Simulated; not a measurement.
# TlAg3Te2: a trial structure relaxed, part 3 of 3

Aim: relax TlAg3Te2 from this start, structure reported for this formula (Cmmm, No. 65), and see where it ends.

DFT PBEsol, scalar-relativistic, plane waves, PAW.

## Step 5: Full relaxation

File input.yaml:

```yaml
crystal:
  lattice:
    - [1.9659191852, -8.2874380698, 0.0]
    - [1.9659191852, 8.2874380698, 0.0]
    - [0.0, 0.0, 4.2628425796]
  atoms:
    - { symbol: Tl, position: [0.0, 0.0, 0.0] }
    - { symbol: Ag, position: [0.5, 0.5, 0.5] }
    - { symbol: Ag, position: [0.3153867732, 0.6846132268, 0.0] }
    - { symbol: Ag, position: [0.6846132268, 0.3153867732, 0.0] }
    - { symbol: Te, position: [0.154503828, 0.845496172, 0.5] }
    - { symbol: Te, position: [0.845496172, 0.154503828, 0.5] }
basis:
  ecutwfc: 420
kpoints:
  mp_grid: { grid: [10, 10, 10] }
hamiltonian:
  xc: pbesol
scf:
  occupations: { method: gaussian, width: 0.1 }
output:
  forces: true
  stress: true
  eigenvalues: true
relax:
  adjacent_minimum: "off"
  f_tol: 0.01
  max_steps: 80
  cell: { stress_tol: 0.05 }
```

Launch:

```console
dft run input.yaml --threads 1 --pin off --max-ram 2560MiB --backend cpu --events-out ev --progress --plain --runs-dir out
```

Output:

```text
Warning: RAYON_NUM_THREADS=1 ignored (pool sized by the plan → 1); use --threads N
basis.fft_grid_basis auto: the FFT boxes are laid along the combinations [[1, 1, 0], [0, 1, 0], [0, 0, 1]] of the cell's own vectors, 3.932, 8.517 and 4.263 Å long. The dense box has 27×60×30 points. Along the cell's own vectors, as sized, it would have 60×60×30, 2.22 times as many. Of the 8 symmetry operations that the crystal satisfies within crystal.symmetry.tolerance (time reversal apart; of a slab, those that keep its plane) the dense box along the cell's own vectors carries 8, and the one as laid loses 4 of those. basis.fft_grid_basis: typed keeps the cell's own vectors: state it where this run's energies or levels are differenced outside the engine with another run's, or held beside a run that keeps those vectors.
Engine: dft, aarch64-unknown-linux-gnu
Pseudopotentials: kind: paw
Pseudopotential: Tl, paw, valence charge 13, recommended cutoff 420 eV (normal), Tl.paw
Pseudopotential: Ag, paw, valence charge 19, recommended cutoff 420 eV (normal), Ag.paw
Pseudopotential: Te, paw, valence charge 16, recommended cutoff 420 eV (normal), Te.paw
Functional definition: PBEsol
  exchange = pbesol_x
  correlation = pbesol_c
Crystal: 6 atoms, lattice volume = 138.904 Å³
Basis set: ecut = 420 eV, 2723 PW (Γ), FFT grids on a1+a2, a2, a3, exchange–correlation on 54×120×60 points (8 copies of the dense FFT grid, shifted against one another)
Bands: 62, of which v1, the nominal top of the filled ones, is band 51 counted from 1 (50 counted from 0)
Symmetry: 8 space group operations
Space group: Cmmm (ITA 65), of the structure as read, at distance tolerance 5.2e-5 Å
k-points: 186 of 1000
Non-local potential: Tl, projectors of the file, l = 0: 2, l = 1: 2, l = 2: 2, l = 3: 1
Non-local potential: Ag, projectors of the file, l = 0: 3, l = 1: 2, l = 2: 2, l = 3: 1
Non-local potential: Te, projectors of the file, l = 0: 2, l = 1: 2, l = 2: 2, l = 3: 2
PAW form: soft (Blöchl's): semilocal exchange-correlation on the pseudo side does not see the compensation charge
PAW frozen core: Tl, regenerated for the run's functional, and the local potential with it (the file was generated under x = pbe(κ = 0.804, μ = 0.2195149727645171), c = pbe(β = 0.06672455060314922))
PAW frozen core: Ag, regenerated for the run's functional, and the local potential with it (the file was generated under x = pbe(κ = 0.804, μ = 0.2195149727645171), c = pbe(β = 0.06672455060314922))
PAW frozen core: Te, regenerated for the run's functional, and the local potential with it (the file was generated under x = pbe(κ = 0.804, μ = 0.2195149727645171), c = pbe(β = 0.06672455060314922))
PAW one-centre angular grid: Tl, 590 points (default); XC on 64 Gauss nodes
PAW one-centre angular grid: Ag, 590 points (default); XC on 64 Gauss nodes
PAW one-centre angular grid: Te, 590 points (default); XC on 64 Gauss nodes
Initial density: superposition of atomic densities (neutral atoms: chi_scale 0, normalization atom), corrected by the library's trained network
Initial wavefunctions: pseudopotential atomic-orbital guess
Functional: x = pbesol(κ = 0.804, μ = 0.12345679012345678), c = pbesol(β = 0.046)
SCF iter   1: F=—  HF=-47664.735217 eV  |F-HF|=—  |Δ(HF+E_count)|=         —  Δρ=5.94e-3  dr2=5.35e-2  ethr=1.77e-3  ⟨swp⟩=6.5  Hψ=41884  notcnv=0  defer=193
preconditioner: auto → Kerker (q_TF=auto, 2.591 Å⁻¹)  [metal: Δε(μ)=0.007 eV  Ē_g=10.165 eV  σ=0.100 eV  W_gap=0.04  n_scr=44 (ndim 8)  ℏωp=24.0 eV  f_vac=0.000  D(μ)=1.94/eV (n_scr^D=6)]
SCF iter   2: F=—  HF=-47664.721907 eV  |F-HF|=—  |Δ(HF+E_count)|=   1.33e-2  Δρ=2.07e-3  dr2=9.39e-3  ethr=5.25e-5  ⟨swp⟩=2.1  Hψ=17581  notcnv=0  defer=271
SCF iter   3: F=—  HF=-47664.719964 eV  |F-HF|=—  |Δ(HF+E_count)|=   1.94e-3  Δρ=8.43e-4  dr2=2.12e-3  ethr=9.20e-6  ⟨swp⟩=2.3  Hψ=15423  notcnv=0  defer=271
SCF iter   4: F=—  HF=-47664.719591 eV  |F-HF|=—  |Δ(HF+E_count)|=   3.73e-4  Δρ=2.03e-4  dr2=1.48e-4  ethr=2.08e-6  ⟨swp⟩=2.1  Hψ=12980  notcnv=0  defer=271
SCF iter   5: F=—  HF=-47664.719576 eV  |F-HF|=—  |Δ(HF+E_count)|=   1.53e-5  Δρ=7.81e-5  dr2=2.38e-5  ethr=1.45e-7  ⟨swp⟩=2.6  Hψ=16114  notcnv=0  defer=271
SCF iter   6: F=—  HF=-47664.719574 eV  |F-HF|=—  |Δ(HF+E_count)|=   2.13e-6  Δρ=3.11e-5  dr2=4.14e-6  ethr=2.33e-8  ⟨swp⟩=2.5  Hψ=16684  notcnv=0  defer=271
SCF iter   7: F=—  HF=-47664.719573 eV  |F-HF|=—  |Δ(HF+E_count)|=   6.93e-7  Δρ=1.93e-5  dr2=7.65e-7  ethr=4.06e-9  ⟨swp⟩=2.0  Hψ=19527  notcnv=0  defer=271
SCF iter   8: F=-47664.719573 eV  HF=-47664.719573 eV  |F-HF|=3.66e-8  |Δ(HF+E_count)|=   1.27e-7  Δρ=6.32e-6  dr2=6.19e-8  ethr=9.80e-11  ⟨swp⟩=9.1  Hψ=65666  notcnv=0
SCF 1 converged in 8 iterations: F = -47664.719573 eV  dr2 = 6.19e-8
relax step   1: F+E_penalty+E_count = -47664.71957268 eV  Δ(F+E_penalty+E_count) = +0.000e0 eV  max|allowed force component| = 1.638e-1 eV/Å  Δτ_max = 0.0000 Å  P = -0.096 GPa  Ω = 138.904 Å³  (8 SCF iters, dr2 threshold 1.00e-7 eV, accepted)
Crystal: 6 atoms, lattice volume = 138.831 Å³
Basis set: ecut = 420 eV, 2707 PW (Γ), FFT grids on a1+a2, a2, a3, exchange–correlation on 54×120×60 points (8 copies of the dense FFT grid, shifted against one another)
Initial density: handed on by an earlier stage of this run
Initial wavefunctions: those handed on with the density
iter 1 solved again at ethr=1.27e-5 eV; its pass at ethr=3.10e-3 eV (dr2=1.29e-2 eV) is discarded
SCF iter   1: F=—  HF=-47664.728464 eV  |F-HF|=—  |Δ(HF+E_count)|=         —  Δρ=1.81e-3  dr2=1.39e-2  ethr=1.27e-5  ⟨swp⟩=2.2  Hψ=58664  notcnv=0
preconditioner: auto → Kerker (q_TF=auto, 2.592 Å⁻¹)  [metal: Δε(μ)=0.013 eV  Ē_g=10.216 eV  σ=0.100 eV  W_gap=0.07  n_scr=44 (ndim 8)  ℏωp=24.0 eV  f_vac=0.000  D(μ)=1.77/eV (n_scr^D=6)]
SCF iter   2: F=—  HF=-47664.726768 eV  |F-HF|=—  |Δ(HF+E_count)|=   1.70e-3  Δρ=8.88e-4  dr2=5.30e-3  ethr=1.27e-5  ⟨swp⟩=1.0  Hψ=11532  notcnv=0
SCF iter   3: F=—  HF=-47664.726054 eV  |F-HF|=—  |Δ(HF+E_count)|=   7.14e-4  Δρ=2.53e-4  dr2=7.27e-4  ethr=5.20e-6  ⟨swp⟩=2.0  Hψ=15427  notcnv=0
SCF iter   4: F=—  HF=-47664.725956 eV  |F-HF|=—  |Δ(HF+E_count)|=   9.86e-5  Δρ=1.24e-4  dr2=9.93e-5  ethr=7.13e-7  ⟨swp⟩=1.9  Hψ=12697  notcnv=0
SCF iter   5: F=—  HF=-47664.725928 eV  |F-HF|=—  |Δ(HF+E_count)|=   2.77e-5  Δρ=6.17e-5  dr2=1.38e-5  ethr=9.73e-8  ⟨swp⟩=2.3  Hψ=16982  notcnv=0
SCF iter   6: F=-47664.725926 eV  HF=-47664.725926 eV  |F-HF|=1.19e-7  |Δ(HF+E_count)|=   1.90e-6  Δρ=1.63e-5  dr2=3.81e-7  ethr=5.88e-10  ⟨swp⟩=5.6  Hψ=53813  notcnv=0
SCF 2 converged in 6 iterations: F = -47664.725926 eV  dr2 = 3.81e-7
relax step   2: F+E_penalty+E_count = -47664.72592584 eV  Δ(F+E_penalty+E_count) = -6.353e-3 eV  max|allowed force component| = 1.272e-1 eV/Å  Δτ_max = 0.0692 Å  P = +0.112 GPa  Ω = 138.831 Å³  energy of the carried Pulay correction = +1.810e-5 eV  (6 SCF iters, dr2 threshold 6.00e-7 eV, accepted)
Crystal: 6 atoms, lattice volume = 139.014 Å³
Basis set: ecut = 420 eV, 2715 PW (Γ), FFT grids on a1+a2, a2, a3, exchange–correlation on 54×120×60 points (8 copies of the dense FFT grid, shifted against one another)
iter 1 solved again at ethr=1.67e-6 eV; its pass at ethr=3.10e-3 eV (dr2=1.71e-3 eV) is discarded
SCF iter   1: F=—  HF=-47664.730774 eV  |F-HF|=—  |Δ(HF+E_count)|=         —  Δρ=7.25e-4  dr2=1.82e-3  ethr=1.67e-6  ⟨swp⟩=3.3  Hψ=51244  notcnv=0
preconditioner: auto → Kerker (q_TF=auto, 2.591 Å⁻¹)  [metal: Δε(μ)=0.005 eV  Ē_g=10.212 eV  σ=0.100 eV  W_gap=0.03  n_scr=44 (ndim 8)  ℏωp=24.0 eV  f_vac=0.000  D(μ)=1.75/eV (n_scr^D=4)]
SCF iter   2: F=—  HF=-47664.730548 eV  |F-HF|=—  |Δ(HF+E_count)|=   2.26e-4  Δρ=3.42e-4  dr2=5.70e-4  ethr=1.67e-6  ⟨swp⟩=1.0  Hψ=11533  notcnv=0
SCF iter   3: F=—  HF=-47664.730448 eV  |F-HF|=—  |Δ(HF+E_count)|=   1.00e-4  Δρ=9.59e-5  dr2=7.86e-5  ethr=5.59e-7  ⟨swp⟩=2.0  Hψ=14279  notcnv=0
SCF iter   4: F=—  HF=-47664.730438 eV  |F-HF|=—  |Δ(HF+E_count)|=   9.79e-6  Δρ=4.30e-5  dr2=9.32e-6  ethr=7.70e-8  ⟨swp⟩=2.0  Hψ=12053  notcnv=0
SCF iter   5: F=—  HF=-47664.730436 eV  |F-HF|=—  |Δ(HF+E_count)|=   1.77e-6  Δρ=2.05e-5  dr2=1.81e-6  ethr=9.13e-9  ⟨swp⟩=2.1  Hψ=15036  notcnv=0
SCF iter   6: F=-47664.730436 eV  HF=-47664.730436 eV  |F-HF|=7.71e-8  |Δ(HF+E_count)|=   2.73e-7  Δρ=6.24e-6  dr2=1.14e-7  ethr=5.88e-10  ⟨swp⟩=6.9  Hψ=46943  notcnv=0
SCF 3 converged in 6 iterations: F = -47664.730436 eV  dr2 = 1.14e-7
relax step   3: F+E_penalty+E_count = -47664.73043559 eV  Δ(F+E_penalty+E_count) = -4.510e-3 eV  max|allowed force component| = 3.768e-2 eV/Å  Δτ_max = 0.0263 Å  P = -0.020 GPa  Ω = 139.014 Å³  energy of the carried Pulay correction = -2.698e-5 eV  (6 SCF iters, dr2 threshold 6.00e-7 eV, accepted)
[... 11 lines left out ...]
relax step   4: F+E_penalty+E_count = -47664.73158555 eV  Δ(F+E_penalty+E_count) = -1.150e-3 eV  max|allowed force component| = 3.311e-3 eV/Å  Δτ_max = 0.0232 Å  P = -0.061 GPa  Ω = 139.297 Å³  energy of the carried Pulay correction = -9.680e-5 eV  (7 SCF iters, dr2 threshold 8.87e-8 eV, accepted)
[... 10 lines left out ...]
relax step   5: F+E_penalty+E_count = -47664.73173471 eV  Δ(F+E_penalty+E_count) = -1.492e-4 eV  max|allowed force component| = 2.523e-4 eV/Å  Δτ_max = 0.0010 Å  P = +0.032 GPa  Ω = 139.155 Å³  energy of the carried Pulay correction = -6.182e-5 eV  (6 SCF iters, dr2 threshold 3.17e-8 eV, accepted)
[... 11 lines left out ...]
relax step   6: F+E_penalty+E_count = -47664.73174557 eV  Δ(F+E_penalty+E_count) = -1.086e-5 eV  max|allowed force component| = 2.937e-4 eV/Å  Δτ_max = 0.0020 Å  P = +0.009 GPa  Ω = 139.261 Å³  energy of the carried Pulay correction = -8.787e-5 eV  (6 SCF iters, dr2 threshold 7.35e-9 eV, accepted)
Initial wavefunctions: pseudopotential atomic-orbital guess (no wavefunctions were taken with the density)
iter 1 solved again at ethr=6.88e-8 eV; its pass at ethr=3.10e-3 eV (dr2=7.02e-5 eV) is discarded
SCF iter   1: F=—  HF=-47664.731804 eV  |F-HF|=—  |Δ(HF+E_count)|=         —  Δρ=1.01e-4  dr2=4.49e-7  ethr=6.88e-8  ⟨swp⟩=4.0  Hψ=75075  notcnv=0
preconditioner: auto → Kerker (q_TF=auto, 2.590 Å⁻¹)  [metal: Δε(μ)=0.003 eV  Ē_g=10.213 eV  σ=0.100 eV  W_gap=0.02  n_scr=44 (ndim 8)  ℏωp=24.0 eV  f_vac=0.000  D(μ)=1.69/eV (n_scr^D=2)]
SCF iter   2: F=—  HF=-47664.731808 eV  |F-HF|=—  |Δ(HF+E_count)|=   3.66e-6  Δρ=5.15e-5  dr2=1.16e-7  ethr=4.40e-10  ⟨swp⟩=2.3  Hψ=19877  notcnv=0
SCF iter   3: F=—  HF=-47664.731813 eV  |F-HF|=—  |Δ(HF+E_count)|=   5.51e-6  Δρ=9.09e-7  dr2=8.12e-10  ethr=1.14e-10  ⟨swp⟩=2.3  Hψ=20238  notcnv=0
SCF iter   4: F=—  HF=-47664.731813 eV  |F-HF|=—  |Δ(HF+E_count)|=  4.58e-10  Δρ=3.20e-7  dr2=2.13e-10  ethr=1.00e-12  ⟨swp⟩=7.4  Hψ=49769  notcnv=0
SCF iter   5: F=-47664.731813 eV  HF=-47664.731813 eV  |F-HF|=2.91e-11  |Δ(HF+E_count)|=  2.91e-11  Δρ=1.03e-7  dr2=5.47e-11  ethr=1.00e-12  ⟨swp⟩=4.0  Hψ=36640  notcnv=0
SCF 7 converged in 5 iterations: F = -47664.731813 eV  dr2 = 5.47e-11
relax step   7: F+E_penalty+E_count = -47664.73181327 eV  Δ(F+E_penalty+E_count) = -6.770e-5 eV  max|allowed force component| = 2.998e-4 eV/Å  Δτ_max = 0.0000 Å  P = +0.008 GPa  Ω = 139.261 Å³  stress off target by 1.44e-2 GPa  SCF on the basis re-selected at this cell (its energy is not comparable with the rows above)  (5 SCF iters)
basis re-selected at this cell: Δ(F+E_penalty+E_count) = -6.770e-5 eV, ΔP = -0.001 GPa vs the last step (what re-selecting the basis moved, of the pressure what is left beyond the Pulay correction that the steps carried, after the strain that the cell walked since its last selection, with what the two solves' SCF thresholds leave and, on support functions, any second-order correction that the steps lacked; it is no measure of the basis error at this ecutwfc). This SCF's stress stands 1.44e-2 GPa from its target on what of the cell is left free (relax.cell.stress_tol is 5.00e-2 GPa) and its largest allowed force component is 3.00e-4 eV/Å (relax.f_tol is 1.00e-2 eV/Å): within both
SCF converged after 5 iterations
Free energy (F): -47664.731813 eV
Harris-Foulkes:  -47664.731813 eV  (|F-HF|=2.91e-11)
Internal energy: -47664.723371 eV  (E = F + TS)
E sigma→0 (E₀):  -47664.727592 eV
Entropy (-TS):   -0.008443 eV (-1.407 meV/atom)
Fermi energy:    12.932597 eV
--- Per-component energies (eV) ---
  E_band       = -1305.205701
  E_kinetic    = 2279.686235
  E_local      = -10940.593988  (includes V_loc(G=0)·N_el)
  E_nonlocal   = -44.801645
  E_hartree    = 5363.179046
  E_xc         = -1025.377496
  E_vxc        = -1052.009008  (∫ρ·V_xc dr)
  E_paw        = -30694.502012  (= ΣΔE_a)
  E_vpaw       = -2273.846030  (= ΣTr[D̂ρ^β])
  E_aug_tail   = 0.000520  (compensation charges beyond the density's cutoff)
  E_ewald      = -12604.070143
  E_core_change = 1.756113  (= ΣΔE_core)
  E_smearing   = -0.008443  (= −TS)
  E_closure    = -0.000000  (closes the sum)
  Σ components = -47664.731813   (vs F -47664.731813, Δ=0.00e0)
--- Forces (eV/Å), atoms counted from 1 ---
  atom   1  Tl     0.00000000    -0.00000000     0.00000000
  atom   2  Ag    -0.00000000     0.00000000     0.00000000
  atom   3  Ag     0.00000000    -0.00013513    -0.00000000
  atom   4  Ag    -0.00000000     0.00013513     0.00000000
  atom   5  Te    -0.00000000     0.00029983     0.00000000
  atom   6  Te     0.00000000    -0.00029983    -0.00000000
  max |Σ_I F_I| component: 6.31e-30 eV/Å
--- Stress (GPa, compression-positive) ---
       -0.003830       0.000000      -0.000000
        0.000000       0.014356      -0.000000
       -0.000000      -0.000000       0.014172
  P = ⅓ Tr σ = 0.0082 GPa (0.082 kbar)
--- Band table (eV; the first three rows and the last of 186) ---
  k-point 0: bands = ["-78.9952", "-78.9227", "-78.9169", "-42.5669", "-42.5331", "-42.4791", "-42.4516", "-42.4506", "-42.4420", "-42.4262", "-42.4187", "-42.4093", "-23.9663", "-23.9647", "-23.9638", "-23.9635", "-23.9528", "-23.9524", "-23.9481", "-23.9467", "-23.9458", "-23.9443", "0.4755", "1.3827", "1.3870", "1.4101", "1.4787", "1.5428", "1.6290", "4.8541", "7.7297", "7.8758", "7.9026", "8.1506", "8.2823", "8.3232", "8.3562", "8.4173", "8.4610", "8.5772", "8.6940", "8.7651", "8.8949", "9.0942", "9.1722", "10.4192", "10.5937", "11.2970", "11.6069", "12.1410", "12.2439", "14.0420", "14.3431", "15.0120", "15.8770", "16.2624", "16.9393", "17.4622", "18.7389", "20.7841", "20.8784", "21.0016"]
  k-point 1: bands = ["-78.9952", "-78.9227", "-78.9169", "-42.5670", "-42.5331", "-42.4791", "-42.4516", "-42.4506", "-42.4420", "-42.4263", "-42.4187", "-42.4093", "-23.9661", "-23.9647", "-23.9636", "-23.9635", "-23.9528", "-23.9524", "-23.9481", "-23.9466", "-23.9458", "-23.9443", "0.5322", "1.3074", "1.3960", "1.4281", "1.4843", "1.6305", "1.6605", "4.9212", "7.7067", "7.8047", "7.8775", "8.0826", "8.1750", "8.2683", "8.3159", "8.4995", "8.5190", "8.6146", "8.6352", "8.6747", "8.9168", "9.1403", "9.1651", "9.6778", "11.0282", "11.1822", "11.7686", "11.9514", "12.3563", "13.5761", "14.5918", "15.2149", "16.4305", "16.5958", "16.9237", "17.6874", "18.8698", "20.5093", "20.6178", "21.0303"]
  k-point 2: bands = ["-78.9952", "-78.9227", "-78.9169", "-42.5672", "-42.5331", "-42.4791", "-42.4516", "-42.4506", "-42.4421", "-42.4264", "-42.4189", "-42.4093", "-23.9657", "-23.9649", "-23.9637", "-23.9631", "-23.9528", "-23.9524", "-23.9481", "-23.9465", "-23.9456", "-23.9443", "0.6918", "1.2173", "1.4200", "1.4740", "1.4987", "1.6344", "1.8695", "5.1090", "7.4553", "7.5975", "7.8740", "7.9888", "7.9954", "8.1523", "8.2658", "8.4802", "8.5055", "8.5314", "8.6250", "8.6970", "8.9245", "8.9760", "9.2078", "9.2879", "10.4404", "11.3312", "11.8326", "12.1992", "12.6381", "12.6559", "15.5172", "16.0870", "16.7629", "16.8733", "16.8903", "18.4122", "19.2550", "19.8171", "20.3475", "20.4573"]
  k-point 185: bands = ["-78.9952", "-78.9227", "-78.9168", "-42.5676", "-42.5332", "-42.4791", "-42.4516", "-42.4506", "-42.4421", "-42.4268", "-42.4192", "-42.4093", "-23.9652", "-23.9645", "-23.9641", "-23.9620", "-23.9526", "-23.9523", "-23.9481", "-23.9460", "-23.9452", "-23.9443", "0.9192", "1.4772", "1.4847", "1.6023", "1.6447", "1.7454", "1.9874", "5.6419", "6.4096", "7.3453", "7.6563", "7.6638", "7.6696", "7.8758", "8.0693", "8.1307", "8.3044", "8.5538", "8.5663", "8.6282", "8.9410", "9.0605", "9.2906", "9.3456", "9.5366", "10.6103", "10.8519", "12.9310", "13.2511", "13.9071", "15.1140", "16.7774", "17.1362", "17.2072", "18.1573", "18.3772", "19.5048", "19.7248", "20.2071", "20.2983"]
--- Relaxed structure (6 steps of the walk, 6 accepted, 1 SCFs on fresh bases) ---
  F+E_penalty+E_count = -47664.73181327 eV   max|allowed force component| = 2.998e-4 eV/Å   (the final SCF, on the basis selected at the relaxed cell)
  cell:  # Å, volume = 139.2607 Å³
    - [1.9839231483995894, -8.360431464938022, 2.943088835550538e-18]
    - [1.9839231483995894, 8.360431464938022, -2.9430888355505395e-18]
    - [-1.426736836342261e-33, -1.5138483446951394e-18, 4.198025608398727]
  atoms:
    - { symbol: Tl, position: [-2.7255160243577037e-22, 2.7255160243584993e-22, -3.0119650732648814e-35] }
    - { symbol: Ag, position: [0.5, 0.5, 0.5] }
    - { symbol: Ag, position: [0.3127320429761853, 0.6872679570238149, 5.729960458642193e-19] }
    - { symbol: Ag, position: [0.6872679570238149, 0.3127320429761853, -5.729960458642191e-19] }
    - { symbol: Te, position: [0.1519942384833658, 0.8480057615166342, 0.5] }
    - { symbol: Te, position: [0.8480057615166342, 0.1519942384833658, 0.5] }
```

Wall time 12 min (1 thread of Arm Neoverse V1, shared host); peak memory 1.2 GiB.

Step by step:

```csv
step,E - E(step 1) (eV/cell),largest force component (eV/Å),pressure (GPa),volume (Å³)
1,0.0000,0.1638,-0.10,138.90
2,-0.0064,0.1272,0.11,138.83
3,-0.0109,0.0377,-0.02,139.01
4,-0.0120,0.0033,-0.06,139.30
5,-0.0122,0.0003,0.03,139.15
6,-0.0122,0.0003,0.01,139.26
7,-0.0122,0.0003,0.01,139.26
```

Step 1 is the start. Step 7 repeats the geometry before it on a plane-wave basis chosen anew for that cell, so its energy need not be comparable with the rows above.

Lengths and angles in the start's conventional setting:

|  | before | after | change |
| --- | --- | --- | --- |
| a (Å) | 3.932 | 3.968 | +0.9 % |
| b (Å) | 16.575 | 16.721 | +0.9 % |
| c (Å) | 4.263 | 4.198 | -1.5 % |
| volume (Å³/atom) | 23.15 | 23.21 | +0.3 % |
| shortest distance (Å) | 2.900 | 2.887 | -0.4 % |
| space group (0.01 Å) | Cmmm | Cmmm | same |

The run keeps the 8 symmetry operations of the start, so it could not have lowered the symmetry.

## Step 6: Results

What follows sums up all 3 parts. Changes of volume or cell count from the first structure of part 1.

Formation energies count from the elements, computed with the same settings in runs not shown here.

```
                          quantity                                                                       value
               cell (conventional)  a = 3.968 Å, b = 16.721 Å, c = 4.198 Å, α = 90.00°, β = 90.00°, γ = 90.00°
                       space group                                                               Cmmm (No. 65)
                            volume                                                               23.21 Å³/atom
                   gap on the mesh                                                                none (metal)
formation energy from the elements                                                              +0.121 eV/atom
```

In words: The space group stayed Cmmm, and from the first guess the volume went from 28.19 to 23.21 Å³/atom. The formation energy of +0.12 eV/atom is positive, so the elements lie lower than this structure; another structure of the compound can lie lower. Spin-orbit coupling is left out for Te, Tl.
